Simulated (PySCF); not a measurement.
# B2PLYP/def2-SVP run of BeH2 (SMILES [H][Be][H])

What is the vertical ionisation energy of BeH2 at B2PLYP/def2-SVP? 

The results are computed with PySCF 2.14.0.

### Step 1. The molecule

BeH2 has 3 atoms, charge 0, and is taken as a singlet. As SMILES, `[H][Be][H]`. Geometry: a GFN2-xTB relaxation, a rough one for these elements and not checked as a minimum.

Bond lengths: Be1–H2 1.279 Å, Be1–H3 1.279 Å. Angles: H2–Be1–H3 179.9°.

### Step 2. The energy at B2PLYP/def2-SVP

The input, geometry.xyz:

```xyz
3
BeH2
Be    -0.000840    -0.000480    -0.000030
H     -0.018180    -0.022770     1.279120
H      0.019030     0.023250    -1.279100
```

The input, calc.py:

```python
from pyscf import gto, dft, mp

mol = gto.Mole()
mol.atom = 'geometry.xyz'
mol.basis = 'def2-svp'
mol.max_memory = 1860
mol.spin = 0
mol.verbose = 3
mol.build()

ks = dft.RKS(mol, xc='0.53*HF + 0.47*B88, 0.73*LYP')
ks.grids.level = 5
ks.conv_tol = 1e-10
ks.kernel()
if not ks.converged:
    ks = ks.newton().run(ks.mo_coeff, ks.mo_occ)

pt = mp.MP2(ks).run()
etot = ks.e_tot + 0.27 * pt.e_corr
print('PT2 part  %.8f' % (0.27 * pt.e_corr))
print('Final energy', etot)
```

Launch:

```sh
$ OMP_NUM_THREADS=1 python calc.py
```

The program printed:

```text
converged SCF energy = -15.8474654817622
E(RMP2) = -15.9013965558614  E_corr = -0.0539310740992157
E(SCS-RMP2) = -15.9112933623601  E_corr = -0.0638278805979169
PT2 part  -0.01456139
Final energy -15.862026871768991
```

Wall time 1.4 s (1 thread of Arm Neoverse V1, shared host); peak memory 0.17 GiB.

### Step 3. The doublet cation at the same level

The input, run.py:

```python
from pyscf import gto, dft, mp

mol = gto.M(
    atom='''
Be      -0.000840      -0.000480      -0.000030
H       -0.018180      -0.022770       1.279120
H        0.019030       0.023250      -1.279100
''',
    verbose=4,
    charge=1,
    basis='def2-svp',
    spin=1,
    max_memory=1860,
)

mf = dft.UKS(mol, xc='0.53*HF + 0.47*B88, 0.73*LYP')
mf.grids.level = 5
mf.conv_tol = 1e-10
mf.kernel()
if not mf.converged:
    mf = mf.newton().run(mf.mo_coeff, mf.mo_occ)

pt = mp.MP2(mf).run()
energy = mf.e_tot + 0.27 * pt.e_corr
print('PT2 part  %.8f' % (0.27 * pt.e_corr))
print('E = %.10f Eh' % energy)
```

Launch:

```sh
$ OMP_NUM_THREADS=1 python run.py
```

The program printed:

```text
PySCF version 2.14.0

[INPUT] num. atoms = 3
[INPUT] num. electrons = 5
[INPUT] charge = 1
[INPUT] spin (= nelec alpha-beta = 2S) = 1
[INPUT] symmetry False subgroup None
[INPUT] Mole.unit = angstrom
[INPUT] Symbol           X                Y                Z      unit          X                Y                Z       unit  Magmom
[INPUT]  1 Be    -0.000840000000  -0.000480000000  -0.000030000000 AA   -0.001587369945  -0.000907068540  -0.000056691784 Bohr   0.0
[INPUT]  2 H     -0.018180000000  -0.022770000000   1.279120000000 AA   -0.034355220945  -0.043029063856   2.417186480454 Bohr   0.0
[INPUT]  3 H      0.019030000000   0.023250000000  -1.279100000000 AA    0.035961488150   0.043936132396  -2.417148685931 Bohr   0.0

nuclear repulsion = 3.5155697576692
number of shells = 11
number of NR pGTOs = 33
number of NR cGTOs = 19
basis = def2-svp
ecp = {}

******** <class 'pyscf.dft.uks.UKS'> ********
method = UKS
initial guess = minao
damping factor = 0
level_shift factor = 0
DIIS = <class 'pyscf.scf.diis.CDIIS'>
diis_start_cycle = 1
diis_space = 8
diis_damp = 0
SCF conv_tol = 1e-10
SCF conv_tol_grad = None
SCF max_cycles = 50
direct_scf = True
direct_scf_tol = 1e-13
number electrons alpha = 3  beta = 2
XC library pyscf.dft.libxc version 7.0.0
    S. Lehtola, C. Steigemann, M. J.T. Oliveira, and M. A.L. Marques.,  SoftwareX 7, 1–5 (2018)
XC functionals = 0.53*HF + 0.47*B88, 0.73*LYP
    A. D. Becke.,  Phys. Rev. A 38, 3098 (1988)
    C. Lee, W. Yang, and R. G. Parr.,  Phys. Rev. B 37, 785 (1988)
    B. Miehlich, A. Savin, H. Stoll, and H. Preuss.,  Chem. Phys. Lett. 157, 200 (1989)
radial grids:
    Treutler-Ahlrichs [JCP 102, 346 (1995); DOI:10.1063/1.469408] (M4) radial grids

becke partition: Becke, JCP 88, 2547 (1988); DOI:10.1063/1.454033
pruning grids: <function nwchem_prune>
grids dens level: 5
symmetrized grids: False
atomic radii adjust function: <function treutler_atomic_radii_adjust>
small_rho_cutoff = 0
Set gradient conv threshold to 1e-05
tot grids = 89200
init E= -15.6731438356523
[... the frontier-level lines of each cycle are left out ...]

cycle= 1 E= -15.3853310816994  delta_E= 0.288  |g|= 0.13  |ddm|=    1
cycle= 2 E= -15.4090639160741  delta_E= -0.0237  |g|= 0.0253  |ddm|= 0.268
cycle= 3 E= -15.4101357264898  delta_E= -0.00107  |g|= 0.00727  |ddm|= 0.0562
cycle= 4 E= -15.4102402805144  delta_E= -0.000105  |g|= 0.00139  |ddm|= 0.0222
cycle= 5 E= -15.4102444477504  delta_E= -4.17e-06  |g|= 0.00019  |ddm|= 0.00612
cycle= 6 E= -15.4102445198416  delta_E= -7.21e-08  |g|= 1.13e-05  |ddm|= 0.00101
cycle= 7 E= -15.4102445200195  delta_E= -1.78e-10  |g|= 8.53e-07  |ddm|= 4.79e-05
cycle= 8 E= -15.4102445200207  delta_E= -1.15e-12  |g|= 7.63e-08  |ddm|= 3.91e-06
Extra cycle  E= -15.4102445200207  delta_E= -6.75e-14  |g|= 5.91e-08  |ddm|= 2.51e-07
converged SCF energy = -15.4102445200207  <S^2> = 0.77755812  2S+1 = 2.0273708

******** <class 'pyscf.mp.ump2.UMP2'> ********
nocc = (np.int64(3), np.int64(2)), nmo = (19, 19)
E(UMP2) = -15.446191398962  E_corr = -0.0359468789412632
E(SCS-UMP2) = -15.4529772022894  E_corr = -0.0427326822686156
E_corr(same-spin) = -0.000465660531808021
E_corr(oppo-spin) = -0.0354812184094552
PT2 part  -0.00970566
E = -15.4199501773 Eh
```

It took 2.2 s on 1 thread of Arm Neoverse V1, shared host; peak memory 0.18 GiB.

### Step 4. What came out

At B2PLYP/def2-SVP:

| quantity | value |
| --- | --- |
| singlet BeH2: total energy | -15.86203 Eh |
| singlet BeH2: dipole moment | 0.00 D |
| singlet BeH2: HOMO energy (SCF part's orbitals) | -10.26 eV |
| singlet BeH2: LUMO energy (SCF part's orbitals) | 0.27 eV |
| singlet BeH2: HOMO–LUMO gap (SCF part's orbitals) | 10.54 eV |
| doublet cation: total energy | -15.41995 Eh |
| doublet cation: HOMO energy (SCF part's orbitals) (highest over α and β) | -18.32 eV |
| doublet cation: LUMO energy (SCF part's orbitals) (lowest over α and β) | -13.59 eV |
| doublet cation: ⟨S²⟩ | 0.778 |
| vertical ionisation energy (to the doublet cation) | 12.030 eV |

In words: The vertical ionisation energy comes to 12.03 eV (277 kcal/mol). The negative HOMO energy of the first species, 10.26 eV, lies 1.76 eV below that difference.
